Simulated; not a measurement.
# BaMn2Sb2: levels of theory

Aim: for BaMn2Sb2, compare levels of theory.

Program: an electronic-structure code. Level of theory: DFT LDA, scalar-relativistic, plane waves, PAW, and further levels as typed in the inputs. These are calculated values, not measurements.

**What was measured.**

All values come from bulk crystals grown in Sn flux; those used in [2] were slightly Mn-deficient.

Single-crystal neutron diffraction at 6 K shows G-type antiferromagnetic order with k = (0,0,0): each Mn moment is antiparallel to its nearest Mn neighbours, both in the ab plane and along c [2]. The ordered moment is 3.83 ± 0.03 μB per Mn and points along c [2]. The anisotropy of the magnetic susceptibility had independently indicated collinear order with the same moment direction [1].

Single-crystal X-ray diffraction at room temperature gives a = 4.397 ± 0.004 Å and c = 14.33 ± 0.02 Å for the conventional cell [1]. Neutron diffraction at 6 K gives c = 14.28 Å and an Mn–Sb distance of 2.753 Å [2]. The shorter c at 6 K has the sign expected from thermal contraction.

The Néel temperature is 450 ± 5 K from the peak in the temperature derivative of the in-plane susceptibility [1], and about 441 K from the sudden rise of the (101) neutron intensity [2]. The two values rest on different criteria.

The heat capacity at 300 K is 127 J/(mol K), which the source finds consistent with the Dulong–Petit value [2]. The T³ term at low temperature gives Debye temperatures of 202 ± 1 K [1] and 207 K [2]. Both assume that this term comes from the lattice alone; any spin-wave contribution would make the true lattice value higher.

In-plane conductivity above 180 K, fitted with a constant plus a term in exp(−Δ/2k_BT), gives Δ = 0.411 eV, from which the compound is inferred to be a semiconductor [2]. This is a transport gap (the activation energy is Δ/2) and equals the band gap only if conduction is intrinsic.

The Sommerfeld coefficients disagree most: 0.01 ± 0.01 mJ/(mol K²) [1] against 6.4 ± 0.1 mJ/(mol K²), which the source ascribes to probable impurity states [2]. The first, zero within its error, is the one to compare with a gapped ideal crystal.

Sources

[1] "Antiferromagnetism in semiconducting SrMn2Sb2 and BaMn2Sb2 single crystals" (2017, arXiv:1710.05976)
[2] "Structure-Property Relationship in Layered BaMn2Sb2 and Ba2Mn3Sb2O2" (2019, arXiv:1901.01320)

Compared below:

“Structure-Property Relationship in Layered BaMn2Sb2 and Ba2Mn3Sb2O2”, 2019, arxiv:1901.01320 reports, for a bulk crystal of BaMn2Sb2: band gap 0.411 eV (from transport).

How close the calculation comes is told below.

### Step 1. Starting point

Symmetry: I4/mmm, No. 139, tetragonal system. The conventional cell has a = 4.397 Å, b = 4.397 Å, c = 14.330 Å, α = 90.00°, β = 90.00°, γ = 90.00°. Ba (site symmetry 4/mmm) has 8 Sb at 3.67 Å and 8 Mn at 4.20 Å as nearest neighbours. Around Mn (site symmetry -4m2) lie 4 Sb at 2.74 Å and 4 Mn at 3.11 Å. Sb (site symmetry 4mm) has 4 Mn at 2.74 Å as nearest neighbours.

Coordinates:

```cif
data_structure
_symmetry_space_group_name_H-M 'P 1'
_symmetry_Int_Tables_number 1
_cell_length_a 7.8105
_cell_length_b 7.8105
_cell_length_c 7.8105
_cell_angle_alpha 147.303
_cell_angle_beta 147.303
_cell_angle_gamma 46.915
_cell_volume 138.53
loop_
_atom_site_label
_atom_site_type_symbol
_atom_site_fract_x
_atom_site_fract_y
_atom_site_fract_z
_atom_site_occupancy
Ba1 Ba 0.00000 0.00000 0.00000 1
Mn1 Mn 0.75000 0.25000 0.50000 1
Mn2 Mn 0.25000 0.75000 0.50000 1
Sb1 Sb 0.36420 0.36420 0.00000 1
Sb2 Sb 0.63580 0.63580 0.00000 1
```

### Step 2. Single point: BaMn2Sb2, moments +−

input.yaml reads:

```yaml
crystal:
  lattice:
    - [-2.1985, 2.1985, 7.165]
    - [2.1985, -2.1985, 7.165]
    - [2.1985, 2.1985, -7.165]
  atoms:
    - { symbol: Ba, position: [0.0, 0.0, 0.0] }
    - { symbol: Mn, position: [0.75, 0.25, 0.5], spin: 4.0 }
    - { symbol: Mn, position: [0.25, 0.75, 0.5], spin: -4.0 }
    - { symbol: Sb, position: [0.3642, 0.3642, 0.0] }
    - { symbol: Sb, position: [0.6358, 0.6358, 0.0] }
magnetization:
  spin_polarized: true
scf:
  occupations: { method: gaussian, width: 0.01 }
output:
  forces: true
  stress: true
  populations: true
  write_density: true
  write_potential: true
  elf: true
  volumetric_format: npy
hamiltonian:
  xc: lda
kpoints:
  mp_grid: { grid: [10, 10, 10] }
```

Launch:

```bash
$ dft run input.yaml --threads 4 --pin off --max-ram 8192MiB --backend cpu --events-out ev --progress --plain --runs-dir out
```

The program printed:

```text
Warning: RAYON_NUM_THREADS=4 ignored (pool sized by the plan → 4); use --threads N
basis.fft_grid_basis auto: the FFT boxes are laid along the combinations [[1, -1, 0], [0, 1, 0], [1, 0, 1]] of the cell's own vectors, 6.218, 7.811 and 4.397 Å long. The dense box has 45×54×30 points. Along the cell's own vectors, as sized, it would have 54×54×54, 2.16 times as many. Of the 8 symmetry operations that the crystal satisfies within crystal.symmetry.tolerance (time reversal apart; of a slab, those that keep its plane) the dense box along the cell's own vectors carries 8, and the one as laid loses 7 of those. basis.fft_grid_basis: typed keeps the cell's own vectors: state it where this run's energies or levels are differenced outside the engine with another run's, or held beside a run that keeps those vectors. Those combinations have planes normal to reciprocal vector 3, as the cell's own vectors have. Each planar average written beside output.write_density, output.write_potential has a row for each plane of the box: 30. The volumetric files lie along those combinations, not along the cell's own vectors: a cube or XSF file states them, and fields.json those of NumPy files.
Engine: dft, aarch64-unknown-linux-gnu
Pseudopotentials: kind: paw
Pseudopotential: Ba, paw, valence charge 10, recommended cutoff 420 eV (normal), Ba.paw
Pseudopotential: Mn, paw, valence charge 15, recommended cutoff 420 eV (normal), Mn.paw
Pseudopotential: Sb, paw, valence charge 15, recommended cutoff 420 eV (normal), Sb.paw
Functional definition: SPW92
  exchange = slater_x
  correlation = pw_c
Crystal: 5 atoms, lattice volume = 138.525 Å³
Basis set: ecut = 420 eV, 2751 PW (Γ), FFT grids on a1−a2, a2, a1+a3
Bands: 47, of which v1, the nominal top of the filled ones, is band 35 counted from 1 (34 counted from 0)
Symmetry: 8 space group operations
Space group: I-4m2 (ITA 119), of the structure as read, at distance tolerance 5.2e-5 Å
Magnetic group: BNS 139.538 (UNI 1198), of the structure as read, at distance tolerance 5.2e-5 Å
k-points: 102 of 1000 (time reversal used)
Non-local potential: Ba, projectors of the file, l = 0: 3, l = 1: 2, l = 2: 2, l = 3: 2
Non-local potential: Mn, projectors of the file, l = 0: 3, l = 1: 2, l = 2: 3, l = 3: 1
Non-local potential: Sb, projectors of the file, l = 0: 2, l = 1: 2, l = 2: 2, l = 3: 2
PAW form: soft (Blöchl's): semilocal exchange-correlation on the pseudo side does not see the compensation charge
PAW frozen core: Ba, regenerated for the run's functional, and the local potential with it (the file was generated under x = pbe(κ = 0.804, μ = 0.2195149727645171), c = pbe(β = 0.06672455060314922))
PAW frozen core: Mn, regenerated for the run's functional, and the local potential with it (the file was generated under x = pbe(κ = 0.804, μ = 0.2195149727645171), c = pbe(β = 0.06672455060314922))
PAW frozen core: Sb, regenerated for the run's functional, and the local potential with it (the file was generated under x = pbe(κ = 0.804, μ = 0.2195149727645171), c = pbe(β = 0.06672455060314922))
PAW one-centre angular grid: Ba, 194 points (default); XC on 64 Gauss nodes
PAW one-centre angular grid: Mn, 590 points (default); XC on 64 Gauss nodes
PAW one-centre angular grid: Sb, 590 points (default); XC on 64 Gauss nodes
Initial density: superposition of atomic densities (chi_scale 0.1, normalization cell, long waves kept (reshape's long-wave potential 0.03 eV rms))
Starting moments: Σ|m| = 8 μB on 2 of 5 sites
Starting magnetic order: antiferromagnet; an inversion exchanges its spin sublattices: spin-degenerate at every k-point
Initial wavefunctions: pseudopotential atomic-orbital guess
Functional: x = slater, c = lda
SCF iter   1: F=—  HF=-26134.340776 eV  |F-HF|=—  |Δ(HF+E_count)|=         —  Δρ=1.82e-2 (↑1.82e-2 ↓1.82e-2)  dr2=2.81e0  dr2_m=5.74e-2  M=0.000 μB ∫|m|=8.230 μB  β_m=0.30  ethr=3.10e-3  ⟨swp⟩=8.1  Hψ=43297  notcnv=0  defer=142
Mixer restart at iter 1: flushing history
preconditioner: auto → Resta (q_TF=auto, 2.435 Å⁻¹)  ε∞=6.2  [insulator: Δε(μ)=0.026 eV  Ē_g=7.795 eV  σ=0.010 eV  W_gap=0.88  n_scr=32 (ndim 8)  ℏωp=17.8 eV  f_vac=0.000  D(μ)=0.59/eV (n_scr^D=0)  ε∞_Penn≈6.2]
spin=Collinear: Resta preconditioning applied to the charge; magnetization (m = ρ↑ − ρ↓) channel mixes plain (no charge-response kernel on spin).
SCF iter   2: F=—  HF=-26134.360253 eV  |F-HF|=—  |Δ(HF+E_count)|=   1.95e-2  Δρ=1.10e-2 (↑1.10e-2 ↓1.10e-2)  dr2=1.15e0  dr2_m=9.01e-3  M=0.000 μB ∫|m|=8.158 μB  β_m=0.52  ethr=3.10e-3  ⟨swp⟩=2.3  Hψ=12537  notcnv=0  defer=1240
preconditioner: auto → Kerker (q_TF=auto, 2.435 Å⁻¹)  [metal: Δε(μ)=0.006 eV  Ē_g=7.847 eV  σ=0.010 eV  W_gap=0.33  n_scr=32 (ndim 8)  ℏωp=17.8 eV  f_vac=0.000  D(μ)=1.07/eV (n_scr^D=2)]
spin=Collinear: Kerker preconditioning applied to the charge; magnetization (m = ρ↑ − ρ↓) channel mixes plain (no charge-response kernel on spin).
SCF iter   3: F=—  HF=-26134.634665 eV  |F-HF|=—  |Δ(HF+E_count)|=   2.74e-1  Δρ=4.80e-3 (↑4.80e-3 ↓4.80e-3)  dr2=1.92e-1  dr2_m=7.67e-3  M=0.000 μB ∫|m|=8.040 μB  β_m=0.73  ethr=1.65e-3  ⟨swp⟩=3.0  Hψ=17283  notcnv=0  defer=1242
SCF iter   4: F=—  HF=-26134.690499 eV  |F-HF|=—  |Δ(HF+E_count)|=   5.58e-2  Δρ=3.19e-3 (↑3.19e-3 ↓3.19e-3)  dr2=6.30e-2  dr2_m=7.38e-3  M=0.000 μB ∫|m|=7.997 μB  β_m=0.86  ethr=2.75e-4  ⟨swp⟩=3.2  Hψ=17035  notcnv=0  defer=1200
SCF iter   5: F=—  HF=-26134.680152 eV  |F-HF|=—  |Δ(HF+E_count)|=   1.03e-2  Δρ=1.36e-3 (↑1.36e-3 ↓1.36e-3)  dr2=8.38e-3  dr2_m=1.35e-4  M=0.000 μB ∫|m|=8.029 μB  β_m=0.77  ethr=9.00e-5  ⟨swp⟩=3.0  Hψ=17578  notcnv=0  defer=1200
SCF iter   6: F=—  HF=-26134.676411 eV  |F-HF|=—  |Δ(HF+E_count)|=   3.74e-3  Δρ=6.55e-4 (↑6.55e-4 ↓6.54e-4)  dr2=1.49e-3  dr2_m=2.54e-4  M=0.000 μB ∫|m|=8.037 μB  β_m=0.88  ethr=1.20e-5  ⟨swp⟩=2.4  Hψ=16399  notcnv=0  defer=1200
SCF iter   7: F=—  HF=-26134.676360 eV  |F-HF|=—  |Δ(HF+E_count)|=   5.09e-5  Δρ=1.64e-4 (↑1.59e-4 ↓1.64e-4)  dr2=2.06e-4  dr2_m=2.41e-6  M=0.000 μB ∫|m|=8.046 μB  β_m=0.92  ethr=2.13e-6  ⟨swp⟩=2.0  Hψ=13652  notcnv=0  defer=1200
SCF iter   8: F=—  HF=-26134.676336 eV  |F-HF|=—  |Δ(HF+E_count)|=   2.46e-5  Δρ=4.29e-5 (↑3.77e-5 ↓4.29e-5)  dr2=1.21e-5  dr2_m=4.83e-7  M=0.000 μB ∫|m|=8.045 μB  β_m=0.96  ethr=2.95e-7  ⟨swp⟩=2.2  Hψ=16896  notcnv=0  defer=1200
SCF iter   9: F=—  HF=-26134.676338 eV  |F-HF|=—  |Δ(HF+E_count)|=   1.84e-6  Δρ=3.27e-5 (↑3.27e-5 ↓1.22e-5)  dr2=2.06e-6  dr2_m=1.94e-7  M=0.000 μB ∫|m|=8.045 μB  β_m=0.88  ethr=1.73e-8  ⟨swp⟩=2.0  Hψ=12882  notcnv=0  defer=1200
SCF iter  10: F=—  HF=-26134.676337 eV  |F-HF|=—  |Δ(HF+E_count)|=   9.82e-8  Δρ=2.15e-5 (↑1.65e-5 ↓2.15e-5)  dr2=1.35e-6  dr2_m=8.39e-8  M=0.000 μB ∫|m|=8.045 μB  β_m=0.72  ethr=2.94e-9  ⟨swp⟩=2.0  Hψ=16687  notcnv=0  defer=1200
SCF iter  11: F=—  HF=-26134.676337 eV  |F-HF|=—  |Δ(HF+E_count)|=   1.31e-7  Δρ=8.28e-6 (↑8.28e-6 ↓7.65e-6)  dr2=2.74e-7  dr2_m=1.03e-8  M=0.000 μB ∫|m|=8.045 μB  β_m=0.86  ethr=1.93e-9  ⟨swp⟩=2.0  Hψ=11327  notcnv=0  defer=1200
SCF iter  12: F=—  HF=-26134.676337 eV  |F-HF|=—  |Δ(HF+E_count)|=   1.02e-8  Δρ=3.11e-6 (↑1.18e-6 ↓3.11e-6)  dr2=2.09e-8  dr2_m=1.76e-9  M=0.000 μB ∫|m|=8.045 μB  β_m=0.85  ethr=3.92e-10  ⟨swp⟩=2.0  Hψ=16221  notcnv=0  defer=1200
SCF iter  13: F=-26134.676337 eV  HF=-26134.676337 eV  |F-HF|=1.40e-9  |Δ(HF+E_count)|=   3.75e-9  Δρ=5.47e-7 (↑5.47e-7 ↓3.55e-7)  dr2=1.82e-9  dr2_m=2.92e-11  M=0.000 μB ∫|m|=8.045 μB  ethr=2.99e-11  ⟨swp⟩=16.5  Hψ=83768  notcnv=0
SCF 1 converged in 13 iterations: F = -26134.676337 eV  dr2 = 1.82e-9
SCF converged after 13 iterations
Magnetization: 0.0000 μB (35.0000 up, 35.0000 down)
Absolute magnetization: 8.0514 μB (∫|ρ↑−ρ↓|, with the PAW one-centre terms)
Spin contamination: 4.0198 ħ² per cell (⟨S²⟩ above its minimum at these occupations)
Per-site moments (μB) at R_I (Å): [(2.0398858425225717e-7, 1.5130247520563653), (3.6550656313912575, 1.1305426773896188), (-3.655066678322008, 1.1305426773896188), (4.7030967195319106e-7, 1.130542677389619), (4.7030967245092366e-7, 1.1305426773896188)]
Free energy (F): -26134.676337 eV
Harris-Foulkes:  -26134.676337 eV  (|F-HF|=1.40e-9)
Internal energy: -26134.676337 eV  (E = F + TS)
E sigma→0 (E₀):  -26134.676337 eV
Fermi energy:    9.809950 eV
--- Per-component energies (eV) ---
  E_band       = -992.940172
  E_kinetic    = 1189.056364
  E_local      = -9824.494274  (includes V_loc(G=0)·N_el)
  E_nonlocal   = 1300.363066
  E_hartree    = 4302.047118
  E_xc         = -663.959877
  E_vxc        = -615.436678  (∫ρ·V_xc dr)
  E_paw        = -16407.907090  (= ΣΔE_a)
  E_vpaw       = -1646.525018  (= ΣTr[D̂ρ^β])
  E_aug_tail   = -0.000026  (compensation charges beyond the density's cutoff)
  E_ewald      = -6031.949687
  E_core_change = 2.168069  (= ΣΔE_core)
  E_smearing   = -0.000000  (= −TS)
  E_closure    = -0.000000  (closes the sum)
  Σ components = -26134.676337   (vs F -26134.676337, Δ=0.00e0)
--- Forces (eV/Å), atoms counted from 1 ---
  atom   1  Ba    -0.00000000     0.00000000     0.00000000
  atom   2  Mn     0.00000000     0.00000000    -0.00000000
  atom   3  Mn    -0.00000000     0.00000000     0.00000000
  atom   4  Sb    -0.00000000     0.00000000    -0.72825165
  atom   5  Sb     0.00000000     0.00000000     0.72825165
  max |Σ_I F_I| component: 1.11e-16 eV/Å
--- Stress (GPa, compression-positive) ---
       -6.201591       0.000000      -0.000000
        0.000000      -6.201591       0.000000
       -0.000000       0.000000      -6.312936
  P = ⅓ Tr σ = -6.2387 GPa (-62.387 kbar)
--- Band table (eV; the first three rows and the last of 204) ---
  k-point 0 ↑: bands = ["-70.5793", "-66.8199", "-39.7330", "-39.6634", "-39.6634", "-36.0405", "-36.0157", "-36.0157", "-18.6427", "-18.4620", "-18.4620", "-18.4580", "-18.4559", "-18.4554", "-18.4554", "-18.4403", "-18.4393", "-18.4390", "-18.4326", "-3.8462", "-3.6865", "-3.6865", "-0.4542", "0.9111", "5.1730", "6.7299", "6.7299", "6.7446", "7.2476", "7.5066", "8.1046", "8.1046", "9.5580", "9.5580", "9.7478", "10.1109", "10.1597", "10.8560", "11.6277", "11.8585", "11.9172", "11.9172", "12.9394", "13.3018", "13.6500", "13.8315", "13.8315"]
  k-point 1 ↑: bands = ["-70.5793", "-66.8199", "-39.7330", "-39.6634", "-39.6634", "-36.0405", "-36.0157", "-36.0157", "-18.6412", "-18.4620", "-18.4612", "-18.4574", "-18.4556", "-18.4552", "-18.4547", "-18.4403", "-18.4392", "-18.4391", "-18.4323", "-3.8287", "-3.7349", "-3.7141", "-0.3211", "0.8993", "5.3342", "6.5900", "6.7363", "6.8034", "7.1633", "7.4545", "7.8796", "8.0728", "9.1812", "9.1912", "9.7222", "10.2220", "10.3843", "10.8591", "11.3326", "11.6873", "12.0674", "12.4423", "13.1405", "13.3534", "13.4817", "13.8813", "14.0873"]
  k-point 2 ↑: bands = ["-70.5793", "-66.8199", "-39.7329", "-39.6635", "-39.6634", "-36.0405", "-36.0159", "-36.0158", "-18.6369", "-18.4620", "-18.4608", "-18.4559", "-18.4553", "-18.4543", "-18.4535", "-18.4398", "-18.4391", "-18.4379", "-18.4317", "-3.8360", "-3.7862", "-3.7851", "0.0071", "0.8897", "5.6372", "6.3099", "6.6564", "6.7894", "6.9385", "7.4045", "7.7350", "7.9071", "8.6582", "8.7288", "9.6580", "10.2090", "10.5286", "10.8512", "11.0122", "11.6859", "12.3817", "12.5052", "13.1272", "13.2008", "13.4535", "14.2046", "14.7093"]
  k-point 101 ↓: bands = ["-70.5793", "-66.8199", "-39.7330", "-39.6634", "-39.6634", "-36.0405", "-36.0157", "-36.0157", "-18.6427", "-18.4622", "-18.4622", "-18.4578", "-18.4561", "-18.4551", "-18.4551", "-18.4400", "-18.4393", "-18.4392", "-18.4325", "-3.8680", "-3.6865", "-3.6865", "-0.0132", "0.3331", "6.0432", "6.3564", "6.6871", "6.6871", "7.2480", "8.0020", "8.1931", "8.1931", "8.3724", "9.5720", "9.5720", "9.9333", "10.0246", "10.8576", "11.0705", "11.8023", "11.8023", "12.7110", "13.4705", "13.6317", "13.8036", "14.3591", "14.3882"]
--- Löwdin populations: 5 sites ---
  site symbol       q [e]    m [muB]
     0     Ba      8.4286     0.0000
     1     Mn     14.3513     3.8833
     2     Mn     14.3513    -3.8833
     3     Sb     16.0717     0.0000
     4     Sb     16.0717     0.0000
  spilling = 0.010362 (of n_electrons = 70.000000)
```

Wall time 69 s (4 threads of Arm Neoverse V1, shared host); peak memory 1.1 GiB.

Site by site:

```tsv
atom	moment in the atom's sphere (μB)	Löwdin electrons
Ba1	0.00	8.43
Mn2	3.66	14.35
Mn3	-3.66	14.35
Sb4	0.00	16.07
Sb5	0.00	16.07
```

The Löwdin counts miss 0.73 of the 70 electrons, which the atomic orbitals do not span, so they are no charges.

Axes a, b and c in the maps are those of this run's conventional cell (a, b, c = 4.397, 4.397, 14.330 Å).

Density in a lattice plane of the grid's cell (edges 4.40 and 14.33 Å, at 0.000 of the third edge), which holds Ba and Mn and Sb.

Ten even steps from ' ' (0.03 e/Å³) to '@' (28.53 e/Å³):
```
                
                
                
                
      ::@@::    
                
**..          ..
..              
                
                
                
..              
**..          ..
                
      ::@@::    
                
                
                
                
                
```
Columns run along the first of these edges and rows up along the second, over one cell in 8 and 20 even steps from the bottom left corner. Atoms in the plane (fractional): Ba at (0.00, 0.00), Mn at (0.50, 0.75), Mn at (0.50, 0.25), Sb at (0.00, 0.36), Sb at (0.00, 0.64).

ELF in the same plane.

Values, 12 rows by 6 columns:
```
0.73 0.32 0.06 0.13 0.06 0.32
0.06 0.12 0.17 0.14 0.17 0.12
0.40 0.30 0.37 0.90 0.37 0.30
0.03 0.32 0.44 0.14 0.44 0.32
0.29 0.46 0.55 0.13 0.55 0.46
0.20 0.18 0.07 0.02 0.07 0.18
0.29 0.46 0.55 0.13 0.55 0.46
0.03 0.32 0.44 0.14 0.44 0.32
0.40 0.30 0.37 0.90 0.37 0.30
0.06 0.12 0.17 0.14 0.17 0.12
0.73 0.32 0.06 0.13 0.06 0.32
0.04 0.82 0.27 0.02 0.27 0.82
```
Columns run along the first of these edges and rows up along the second, over one cell in 6 and 12 even steps from the bottom left corner. Atoms in the plane (fractional): Ba at (0.00, 0.00), Mn at (0.50, 0.75), Mn at (0.50, 0.25), Sb at (0.00, 0.36), Sb at (0.00, 0.64).

Both are smooth fields of the valence electrons: close to the nuclei they are not physical.

Spin density (up less down) in a lattice plane of the grid's cell (edges 4.40 and 14.33 Å, at 0.000 of the third edge), which holds Ba and Mn and Sb.

Ten even steps from '0' (-7.46 e/Å³) to '9' (7.46 e/Å³):
```
45444445
45444445
55555555
45555555
45559555
44555554
54455544
54444444
44444444
55445554
55555555
45555555
45544455
55444445
54440444
54444444
44444444
54555554
54555554
54455455
```
Columns run along the first of these edges and rows up along the second, over one cell in 8 and 20 even steps from the bottom left corner. Atoms in the plane (fractional): Ba at (0.00, 0.00), Mn at (0.50, 0.75), Mn at (0.50, 0.25), Sb at (0.00, 0.36), Sb at (0.00, 0.64).

Maxima of ELF outside the ion cores: 0.66 beside Sb, off the lines to its neighbours, 1.4 Å from Sb.

### Step 3. Single point: PBE

Edit input.yaml of step 2 so:

```diff
@@ -19,8 +19,4 @@
   populations: true
-  write_density: true
-  write_potential: true
-  elf: true
-  volumetric_format: npy
 hamiltonian:
-  xc: lda
+  xc: pbe
 kpoints:
```

Launch:

```bash
$ dft run input.yaml --threads 4 --pin off --max-ram 8192MiB --backend cpu --events-out ev --progress --plain --runs-dir out
```

The program printed, cut to the lines that bear on the results:

```text
[...]
SCF converged after 13 iterations
Magnetization: 0.0000 μB (35.0000 up, 35.0000 down)
Absolute magnetization: 8.4049 μB (∫|ρ↑−ρ↓|, with the PAW one-centre terms)
Spin contamination: 4.1996 ħ² per cell (⟨S²⟩ above its minimum at these occupations)
[...]
        0.000000      -0.996673       0.000000
       -0.000000       0.000000      -1.241368
  P = ⅓ Tr σ = -1.0782 GPa (-10.782 kbar)
--- Band table (eV; the first three rows and the last of 204) ---
[...]
--- Löwdin populations: 5 sites ---
  site symbol       q [e]    m [muB]
     0     Ba      8.4234    -0.0000
     1     Mn     14.3089     4.0134
     2     Mn     14.3089    -4.0134
     3     Sb     16.1134    -0.0000
     4     Sb     16.1134    -0.0000
  spilling = 0.010457 (of n_electrons = 70.000000)
```

Wall time 60 s (4 threads of Arm Neoverse V1, shared host); peak memory 1.1 GiB.

Per atom:

```tsv
atom	moment in the atom's sphere (μB)	Löwdin electrons
Ba1	0.00	8.42
Mn2	3.78	14.31
Mn3	-3.78	14.31
Sb4	0.00	16.11
Sb5	0.00	16.11
```

The Löwdin counts miss 0.73 of the 70 electrons, which the atomic orbitals do not span, so they are no charges.

### Step 4. Single point: PBE+U (U: Mn 2 eV)

Edit input.yaml of step 3 so:

```diff
@@ -20,2 +20,3 @@
 hamiltonian:
+  hubbard: { sites: [{ species: Mn, l: d, u_eff: 2.0 }] }
   xc: pbe
```

Launch:

```bash
$ dft run input.yaml --threads 4 --pin off --max-ram 8192MiB --backend cpu --events-out ev --progress --plain --runs-dir out
```

The program printed, cut to the lines that bear on the results:

```text
Warning: RAYON_NUM_THREADS=4 ignored (pool sized by the plan → 4); use --threads N
[...]
Ba: projections on atomic orbitals take those of the free atom [Kr 4d10] 5s2 5p6 6s2, of charge +0.00 (hamiltonian.pseudopotentials.projection_atoms); the dataset's partial waves leave at most 9.7e-6 of an orbital's norm unspanned inside its sphere
[...]
        0.000000       2.127115       0.000000
       -0.000000       0.000000       1.835154
  P = ⅓ Tr σ = 2.0298 GPa (20.298 kbar)
--- Band table (eV; the first three rows and the last of 204) ---
[...]
Occupation matrices written to <dir>
--- Löwdin populations: 5 sites ---
  site symbol       q [e]    m [muB]
     0     Ba      8.4046     0.0000
     1     Mn     14.1810     4.3778
     2     Mn     14.1810    -4.3778
     3     Sb     16.2621     0.0000
     4     Sb     16.2621     0.0000
  spilling = 0.010131 (of n_electrons = 70.000000)
```

Wall time 68 s (4 threads of Arm Neoverse V1, shared host); peak memory 1.3 GiB.

By site:

```tsv
atom	moment in the atom's sphere (μB)	Löwdin electrons
Ba1	0.00	8.40
Mn2	4.14	14.18
Mn3	-4.14	14.18
Sb4	0.00	16.26
Sb5	0.00	16.26
```

The Löwdin counts miss 0.71 of the 70 electrons, which the atomic orbitals do not span, so they are no charges.

(Continued in part 2 of 2.)
